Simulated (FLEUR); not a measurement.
# NiRh under changes of volume

One of the cells (12.299 Å³/atom); the others are scaled copies at fixed shape and fractional positions:

```xyz
2
Lattice="1.3141 0.7587 4.1117 -1.3141 0.7587 4.1117 0.0000 -1.5174 4.1117" Properties=species:S:1:pos:R:3 pbc="T T T"
Rh    0.0000    0.0000    6.1676
Ni    0.0000    0.0000    0.0000
```

The cell comes from a database or a generator and needn't be the stable form of this composition.

* Program: FLEUR MaX-R8.1 (later development tree)
* Functional: r2SCAN
* Potentials or basis: all-electron
* Basis: FLAPW
* Kmax: 4.92 1/bohr
* k mesh: 12 × 12 × 12
* Occupations: fermi-dirac, width 0.05 eV
* Spin: collinear spin, ferromagnetic start
* Starting moments: [0.601, 1.0] μB

| volume (Å³/atom) | energy over the lowest point (meV/atom) | moment (μB per cell) |
| --- | --- | --- |
| 11.561 | 58.31 | 1.55 |
| 11.807 | 29.51 | 1.60 |
| 12.299 | 0.00 | 1.68 |
| 12.791 | 1.35 | 1.74 |
| 13.037 | ? | ? |

Problem. What does the run at 13.037 Å³/atom give?

Solution. Energy over the lowest point 11.54 meV/atom; moment 1.76 μB per cell.

Worked out: A Birch-Murnaghan fit of order 2 (a polynomial in V^(-2/3)) to the other rows has its minimum at 12.52 Å³/atom with B0 = V·E''(V) = 236 GPa at fixed shape and positions, which overstates the stiffness. It gives 12.01 meV/atom at 13.037 Å³/atom, against the run's 11.54. 

Energies are extrapolated to zero smearing.

Caveats: the meta-GGA is that of a development version, with a GGA for the radial functions and cores and without core tails.

Time and hardware: 5 timed runs behind this (r2SCAN equation of state; inputs of 2 atoms) took 13 to 15 min of wall time each (median 14 min), on one thread of Arm Neoverse V2. Launch command: `inpgen -f crystal.txt -profile fastHighL; fleur_MPI`. The hosts were shared, so the times are rough.
